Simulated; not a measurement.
# AlCo3: energy and stress against strain

Aim: for AlCo3, strain the cell along the Voigt pattern (0, 1, 0, 0, 0, 0).

Computed with an electronic-structure code (DFT PBEsol, scalar-relativistic, plane waves, PAW, unless a step's input says otherwise).

1 further run of the same task is left out (set aside as unsound or not needed).

## 1. Starting point

It takes space group P6_3/mmc (No. 194, hexagonal). The conventional cell has a = 5.001 Å, b = 5.001 Å, c = 4.043 Å, α = 90.00°, β = 90.00°, γ = 120.00°. Around Al (site symmetry -6m2) lie 12 Co at 2.49 to 2.50 Å. Co (site symmetry mm2) is surrounded by 8 Co at 2.48 to 2.52 Å and 4 Al at 2.49 to 2.50 Å.

Coordinates:

```
Al Co
1.0
     5.00115    0.00000    0.00000
    -2.50058    4.33113    0.00000
     0.00000    0.00000    4.04285
Al Co
2 6
Direct
  0.66667 0.33333 0.25000
  0.33333 0.66667 0.75000
  0.16520 0.33039 0.25000
  0.66961 0.83480 0.25000
  0.16520 0.83480 0.25000
  0.83480 0.66961 0.75000
  0.33039 0.16520 0.75000
  0.83480 0.16520 0.75000
```

It goes back to an entry of the Materials Project, which need not be the stable form.

This cell was relaxed beforehand with the same method: volume 10.95 Å³/atom, gap on the mesh none (metal), site moments up to 1.3 μB.

## 2. The undisturbed cell

input.yaml reads:

```yaml
crystal:
  lattice:
    - [5.001154666, 0.0, 0.0]
    - [-2.500577333, 4.331126989, 0.0]
    - [0.0, 0.0, 4.0428450154]
  atoms:
    - { symbol: Al, position: [0.6666666667, 0.3333333333, 0.25] }
    - { symbol: Al, position: [0.3333333333, 0.6666666667, 0.75] }
    - { symbol: Co, position: [0.1651963158, 0.3303926316, 0.25], spin: 1.42 }
    - { symbol: Co, position: [0.6696073684, 0.8348036842, 0.25], spin: 1.42 }
    - { symbol: Co, position: [0.1651963158, 0.8348036842, 0.25], spin: 1.42 }
    - { symbol: Co, position: [0.8348036842, 0.6696073684, 0.75], spin: 1.42 }
    - { symbol: Co, position: [0.3303926316, 0.1651963158, 0.75], spin: 1.42 }
    - { symbol: Co, position: [0.8348036842, 0.1651963158, 0.75], spin: 1.42 }
basis:
  ecutwfc: 420
kpoints:
  mp_grid: { grid: [12, 12, 10] }
hamiltonian:
  xc: pbesol
scf:
  occupations: { method: gaussian, width: 0.15 }
output:
  forces: true
  stress: true
  eigenvalues: true
  populations: true
magnetization:
  spin_polarized: true
```

Run with:

```sh
$ dft run input.yaml --threads 2 --pin off --max-ram 5120MiB --backend cpu --events-out ev --progress --plain --runs-dir out
```

The log of the run:

```text
Warning: RAYON_NUM_THREADS=2 ignored (pool sized by the plan → 2); use --threads N
Engine: dft, aarch64-unknown-linux-gnu
Pseudopotentials: kind: paw
Pseudopotential: Al, paw, valence charge 3, recommended cutoff 420 eV (normal), Al.paw
Pseudopotential: Co, paw, valence charge 17, recommended cutoff 420 eV (normal), Co.paw
Functional definition: PBEsol
  exchange = pbesol_x
  correlation = pbesol_c
Crystal: 8 atoms, lattice volume = 87.571 Å³
Basis set: ecut = 420 eV, 1687 PW (Γ), exchange–correlation on 72×72×60 points (8 copies of the dense FFT grid, shifted against one another)
Bands: 70, of which v1, the nominal top of the filled ones, is band 54 counted from 1 (53 counted from 0)
Symmetry: 24 space group operations
Space group: P63/mmc (ITA 194), of the structure as read, at distance tolerance 4.4e-5 Å
Magnetic group: BNS 194.263 (UNI 1493), of the structure as read, at distance tolerance 4.4e-5 Å
k-points: 114 of 1440
Non-local potential: Al, projectors of the file, l = 0: 2, l = 1: 2, l = 2: 1
Non-local potential: Co, projectors of the file, l = 0: 3, l = 1: 2, l = 2: 3, l = 3: 1
PAW form: soft (Blöchl's): semilocal exchange-correlation on the pseudo side does not see the compensation charge
PAW frozen core: Al, regenerated for the run's functional, and the local potential with it (the file was generated under x = pbe(κ = 0.804, μ = 0.2195149727645171), c = pbe(β = 0.06672455060314922))
PAW frozen core: Co, regenerated for the run's functional, and the local potential with it (the file was generated under x = pbe(κ = 0.804, μ = 0.2195149727645171), c = pbe(β = 0.06672455060314922))
PAW one-centre angular grid: Al, 110 points (default); XC on 64 Gauss nodes
PAW one-centre angular grid: Co, 590 points (default); XC on 64 Gauss nodes
Initial density: superposition of atomic densities (chi_scale 0.1, normalization cell)
Starting moments: Σ|m| = 8.52 μB on 6 of 8 sites
Initial wavefunctions: pseudopotential atomic-orbital guess
Functional: x = pbesol(κ = 0.804, μ = 0.12345679012345678), c = pbesol(β = 0.046)
SCF iter   1: F=—  HF=-31606.666962 eV  |F-HF|=—  |Δ(HF+E_count)|=         —  Δρ=8.26e-2 (↑5.33e-2 ↓8.26e-2)  dr2=9.18e0  dr2_m=2.32e-1  M=7.950 μB ∫|m|=8.415 μB  β_m=0.30  ethr=3.10e-3  ⟨swp⟩=5.3  Hψ=55779  notcnv=0  defer=159
Mixer restart at iter 1: flushing history
preconditioner: auto → Kerker (q_TF=auto, 2.825 Å⁻¹)  [metal: Δε(μ)=0.002 eV  Ē_g=6.982 eV  σ=0.150 eV  W_gap=0.01  n_scr=26 (ndim 8)  ℏωp=30.7 eV  f_vac=0.000  D(μ)=10.45/eV (n_scr^D=148)]
spin=Collinear: Kerker preconditioning applied to the charge; magnetization (m = ρ↑ − ρ↓) channel mixes plain (no charge-response kernel on spin).
SCF iter   2: F=—  HF=-31603.282787 eV  |F-HF|=—  |Δ(HF+E_count)|=    3.38e0  Δρ=2.83e-2 (↑1.64e-2 ↓2.83e-2)  dr2=5.43e-1  dr2_m=2.98e-1  M=8.128 μB ∫|m|=8.687 μB  β_m=0.33  ethr=3.10e-3  ⟨swp⟩=2.0  Hψ=26387  notcnv=0  defer=1438
SCF iter   3: F=—  HF=-31605.341040 eV  |F-HF|=—  |Δ(HF+E_count)|=    2.06e0  Δρ=1.78e-2 (↑1.78e-2 ↓1.02e-2)  dr2=4.79e-1  dr2_m=7.55e-2  M=7.900 μB ∫|m|=8.536 μB  β_m=0.55  ethr=5.03e-4  ⟨swp⟩=2.0  Hψ=18118  notcnv=0  defer=1433
SCF iter   4: F=—  HF=-31607.814714 eV  |F-HF|=—  |Δ(HF+E_count)|=    2.47e0  Δρ=1.83e-2 (↑1.83e-2 ↓1.52e-2)  dr2=9.01e-1  dr2_m=6.85e-3  M=7.606 μB ∫|m|=8.312 μB  β_m=0.57  ethr=4.44e-4  ⟨swp⟩=2.3  Hψ=23587  notcnv=0  defer=1442
SCF iter   5: F=—  HF=-31608.665470 eV  |F-HF|=—  |Δ(HF+E_count)|=   8.51e-1  Δρ=7.40e-3 (↑3.11e-3 ↓7.40e-3)  dr2=7.14e-2  dr2_m=7.86e-3  M=7.445 μB ∫|m|=8.162 μB  β_m=0.89  ethr=4.44e-4  ⟨swp⟩=2.0  Hψ=26168  notcnv=0  defer=1415
SCF iter   6: F=—  HF=-31608.718058 eV  |F-HF|=—  |Δ(HF+E_count)|=         —  Δρ=3.47e-3 (↑3.18e-3 ↓3.47e-3)  dr2=2.18e-2  dr2_m=9.00e-5  M=7.376 μB ∫|m|=8.138 μB  β_m=0.89  ethr=6.61e-5  ⟨swp⟩=2.0  Hψ=25796  notcnv=0  defer=1460
Mixer restart at iter 6: flushing history
SCF iter   7: F=—  HF=-31608.721426 eV  |F-HF|=—  |Δ(HF+E_count)|=   3.37e-3  Δρ=3.42e-3 (↑3.42e-3 ↓2.53e-3)  dr2=1.38e-2  dr2_m=1.68e-4  M=7.383 μB ∫|m|=8.149 μB  β_m=0.71  ethr=2.02e-5  ⟨swp⟩=3.0  Hψ=31237  notcnv=0  defer=1415
SCF iter   8: F=—  HF=-31608.717247 eV  |F-HF|=—  |Δ(HF+E_count)|=   4.18e-3  Δρ=5.10e-4 (↑3.82e-4 ↓5.10e-4)  dr2=5.10e-4  dr2_m=6.81e-6  M=7.379 μB ∫|m|=8.144 μB  β_m=0.69  ethr=1.27e-5  ⟨swp⟩=2.7  Hψ=27527  notcnv=0  defer=1423
SCF iter   9: F=—  HF=-31608.717234 eV  |F-HF|=—  |Δ(HF+E_count)|=   1.28e-5  Δρ=2.61e-4 (↑2.61e-4 ↓2.58e-4)  dr2=1.57e-4  dr2_m=4.15e-7  M=7.377 μB ∫|m|=8.143 μB  β_m=0.85  ethr=4.72e-7  ⟨swp⟩=2.0  Hψ=21882  notcnv=0  defer=1419
SCF iter  10: F=—  HF=-31608.717248 eV  |F-HF|=—  |Δ(HF+E_count)|=   1.41e-5  Δρ=1.67e-4 (↑1.67e-4 ↓1.09e-4)  dr2=3.93e-5  dr2_m=1.09e-6  M=7.377 μB ∫|m|=8.143 μB  β_m=0.91  ethr=1.46e-7  ⟨swp⟩=1.2  Hψ=16011  notcnv=0  defer=1423
SCF iter  11: F=—  HF=-31608.717226 eV  |F-HF|=—  |Δ(HF+E_count)|=   2.28e-5  Δρ=3.91e-5 (↑2.91e-5 ↓3.91e-5)  dr2=2.35e-6  dr2_m=3.42e-7  M=7.377 μB ∫|m|=8.143 μB  β_m=0.96  ethr=3.64e-8  ⟨swp⟩=2.0  Hψ=22809  notcnv=0  defer=1428
SCF iter  12: F=—  HF=-31608.717225 eV  |F-HF|=—  |Δ(HF+E_count)|=   6.28e-7  Δρ=2.19e-5 (↑9.26e-6 ↓2.19e-5)  dr2=5.83e-7  dr2_m=5.41e-8  M=7.377 μB ∫|m|=8.143 μB  β_m=0.98  ethr=2.18e-9  ⟨swp⟩=2.0  Hψ=22235  notcnv=0  defer=1429
SCF iter  13: F=—  HF=-31608.717225 eV  |F-HF|=—  |Δ(HF+E_count)|=   1.08e-7  Δρ=3.98e-6 (↑1.71e-6 ↓3.98e-6)  dr2=2.04e-8  dr2_m=1.52e-9  M=7.377 μB ∫|m|=8.143 μB  β_m=0.99  ethr=5.40e-10  ⟨swp⟩=2.1  Hψ=20297  notcnv=0  defer=1429
SCF iter  14: F=-31608.717225 eV  HF=-31608.717225 eV  |F-HF|=2.47e-10  |Δ(HF+E_count)|=   4.27e-9  Δρ=3.95e-7 (↑2.70e-7 ↓3.95e-7)  dr2=3.28e-10  dr2_m=5.48e-12  M=7.377 μB ∫|m|=8.143 μB  ethr=1.89e-11  ⟨swp⟩=7.7  Hψ=59449  notcnv=0
SCF 1 converged in 14 iterations: F = -31608.717225 eV  dr2 = 3.28e-10
SCF converged after 14 iterations
Magnetization: 7.3768 μB (57.6884 up, 50.3116 down)
Absolute magnetization: 8.1432 μB (∫|ρ↑−ρ↓|, with the PAW one-centre terms)
Spin contamination: 0.1085 ħ² per cell (⟨S²⟩ above its minimum at these occupations)
Per-site moments (μB) at R_I (Å): [(-0.05941162629449815, 1.027728049696054), (-0.05941162629449759, 1.027728049696054), (1.2877827652167195, 1.0216211118993708), (1.2877827652167195, 1.0216211118993708), (1.2877827652167206, 1.021621111899371), (1.2877827652167195, 1.0216211118993708), (1.2877827652167197, 1.0216211118993708), (1.2877827652167206, 1.021621111899371)]
Free energy (F): -31608.717225 eV
Harris-Foulkes:  -31608.717225 eV  (|F-HF|=2.47e-10)
Internal energy: -31608.612044 eV  (E = F + TS)
E sigma→0 (E₀):  -31608.664635 eV
Entropy (-TS):   -0.105180 eV (-13.148 meV/atom)
Fermi energy:    16.775556 eV
--- Per-component energies (eV) ---
  E_band       = -1574.871370
  E_kinetic    = 2786.720948
  E_local      = -19838.055233  (includes V_loc(G=0)·N_el)
  E_nonlocal   = 2760.089584
  E_hartree    = 8474.352546
  E_xc         = -1031.103569
  E_vxc        = -1292.953335  (∫ρ·V_xc dr)
  E_paw        = -9810.374057  (= ΣΔE_a)
  E_vpaw       = -2939.381623  (= ΣTr[D̂ρ^β])
  E_aug_tail   = 0.000340  (compensation charges beyond the density's cutoff)
  E_ewald      = -14951.411398
  E_core_change = 1.168793  (= ΣΔE_core)
  E_smearing   = -0.105180  (= −TS)
  E_closure    = 0.000000  (closes the sum)
  Σ components = -31608.717225   (vs F -31608.717225, Δ=0.00e0)
--- Forces (eV/Å), atoms counted from 1 ---
  atom   1  Al     0.00000000    -0.00000000     0.00000000
  atom   2  Al    -0.00000000     0.00000000     0.00000000
  atom   3  Co    -0.00000000    -0.00405639     0.00000000
  atom   4  Co     0.00351293     0.00202819     0.00000000
  atom   5  Co    -0.00351293     0.00202819     0.00000000
  atom   6  Co     0.00000000     0.00405639     0.00000000
  atom   7  Co    -0.00351293    -0.00202819     0.00000000
  atom   8  Co     0.00351293    -0.00202819     0.00000000
  max |Σ_I F_I| component: 1.65e-17 eV/Å
--- Stress (GPa, compression-positive) ---
        0.027037       0.000000       0.000000
        0.000000       0.027037       0.000000
        0.000000       0.000000       0.098777
  P = ⅓ Tr σ = 0.0510 GPa (0.510 kbar)
--- Band table (eV; the first three rows and the last of 228) ---
  k-point 0 ↑: bands = ["-78.6408", "-78.6047", "-78.6047", "-78.6014", "-78.5854", "-78.5854", "-42.1968", "-42.1967", "-42.1443", "-42.1136", "-42.1136", "-42.0423", "-42.0423", "-42.0290", "-42.0290", "-42.0018", "-42.0018", "-41.9667", "-41.9363", "-41.9363", "-41.9338", "-41.9025", "-41.9025", "-41.8537", "6.4600", "10.7394", "12.0912", "12.2871", "12.2871", "12.3064", "12.3325", "12.7194", "12.7194", "13.1666", "13.1666", "13.2099", "13.2099", "13.9560", "14.1694", "14.1835", "14.2854", "14.2854", "14.5651", "14.5651", "15.1218", "15.2683", "15.2683", "15.3620", "15.3620", "15.5151", "15.5151", "15.5309", "15.5309", "16.3207", "16.3921", "16.4619", "16.5457", "17.3678", "17.3678", "17.7317", "18.8053", "18.8053", "20.8625", "23.2230", "24.5061", "24.5061", "24.5237", "24.5237", "25.8478", "25.8478"]
  k-point 1 ↑: bands = ["-78.6399", "-78.6042", "-78.6042", "-78.6024", "-78.5859", "-78.5859", "-42.1964", "-42.1954", "-42.1414", "-42.1166", "-42.1166", "-42.0498", "-42.0498", "-42.0237", "-42.0237", "-41.9982", "-41.9982", "-41.9715", "-41.9354", "-41.9354", "-41.9318", "-41.9018", "-41.9018", "-41.8556", "6.5560", "10.6706", "12.2089", "12.2425", "12.2431", "12.2963", "12.2963", "12.7271", "12.7271", "13.1531", "13.1531", "13.2231", "13.2231", "13.6923", "14.2288", "14.4481", "14.4481", "14.5216", "14.5553", "14.5553", "14.8383", "15.2464", "15.2464", "15.2821", "15.2821", "15.5219", "15.5219", "15.6004", "15.6004", "16.2848", "16.3544", "16.4333", "16.5426", "17.2826", "17.2826", "17.7512", "18.7409", "18.7409", "21.3609", "22.9379", "23.8433", "23.8433", "24.0500", "24.0500", "25.2444", "26.6009"]
  k-point 2 ↑: bands = ["-78.6371", "-78.6052", "-78.6029", "-78.6029", "-78.5873", "-78.5873", "-42.1953", "-42.1924", "-42.1320", "-42.1221", "-42.1221", "-42.0665", "-42.0665", "-42.0116", "-42.0116", "-41.9922", "-41.9922", "-41.9853", "-41.9325", "-41.9325", "-41.9262", "-41.9006", "-41.9006", "-41.8614", "6.8409", "10.4745", "11.9451", "12.0648", "12.3203", "12.3203", "12.5333", "12.7091", "12.7091", "13.1069", "13.1069", "13.3751", "13.3751", "13.4876", "14.3322", "14.3621", "14.5443", "14.5443", "14.8336", "14.8336", "14.9159", "15.1583", "15.1583", "15.1852", "15.1852", "15.5454", "15.5454", "15.7040", "15.7040", "16.1707", "16.2340", "16.4303", "16.5335", "17.0296", "17.0296", "17.7361", "18.5319", "18.5319", "22.3817", "22.5702", "22.9382", "22.9382", "23.2289", "23.2289", "24.2566", "27.7144"]
  k-point 113 ↓: bands = ["-77.0874", "-77.0874", "-77.0846", "-77.0846", "-77.0725", "-77.0725", "-40.6332", "-40.6332", "-40.6244", "-40.6244", "-40.6165", "-40.6165", "-40.5311", "-40.5311", "-40.5264", "-40.5264", "-40.4884", "-40.4884", "-40.4842", "-40.4842", "-40.4526", "-40.4526", "-40.4490", "-40.4490", "10.3601", "10.3601", "11.0287", "11.0287", "11.8623", "11.8623", "13.7068", "13.7068", "14.3260", "14.3260", "14.4059", "14.4059", "14.5579", "14.5579", "14.7870", "14.7870", "15.2728", "15.2728", "15.6387", "15.6387", "15.7223", "15.7223", "16.3113", "16.3113", "16.4132", "16.4132", "16.9480", "16.9480", "16.9935", "16.9935", "17.2762", "17.2762", "17.5700", "17.5700", "17.7002", "17.7002", "20.9122", "20.9122", "22.4076", "22.4076", "23.9389", "23.9389", "27.4711", "27.4711", "28.0669", "28.0669"]
--- Löwdin populations: 8 sites ---
  site symbol       q [e]    m [muB]
     0     Al      3.6732    -0.1410
     1     Al      3.6732    -0.1410
     2     Co     16.6050     1.2958
     3     Co     16.6050     1.2958
     4     Co     16.6050     1.2958
     5     Co     16.6050     1.2958
     6     Co     16.6050     1.2958
     7     Co     16.6050     1.2958
  spilling = 0.009476 (of n_electrons = 108.000000)
```

It took 69 s on 2 threads of Arm Neoverse V2, shared host; peak memory 1.1 GiB.

By site:

```tsv
atom	moment in the atom's sphere (μB)	Löwdin electrons
Al1	-0.06	3.67
Al2	-0.06	3.67
Co3	1.29	16.61
Co4	1.29	16.61
Co5	1.29	16.61
Co6	1.29	16.61
Co7	1.29	16.61
Co8	1.29	16.61
```

The Löwdin counts miss 1.02 of the 108 electrons, which the atomic orbitals do not span, so they are no charges.

The reference gives a free energy of -31608.7172 eV, pressure 0.05 GPa, largest force 0.004 eV/Å and gap on the mesh none (metal).

## 3. Next: energy and stress against strain

The cell is strained by ε times the Voigt pattern (0, 1, 0, 0, 0, 0) (xx, yy, zz, yz, xz, xy; engineering shear), with fractional coordinates fixed (clamped ions). The stress on the pattern is the sum of the stress components weighted by it, tension positive.

[end of part 1 of 3]
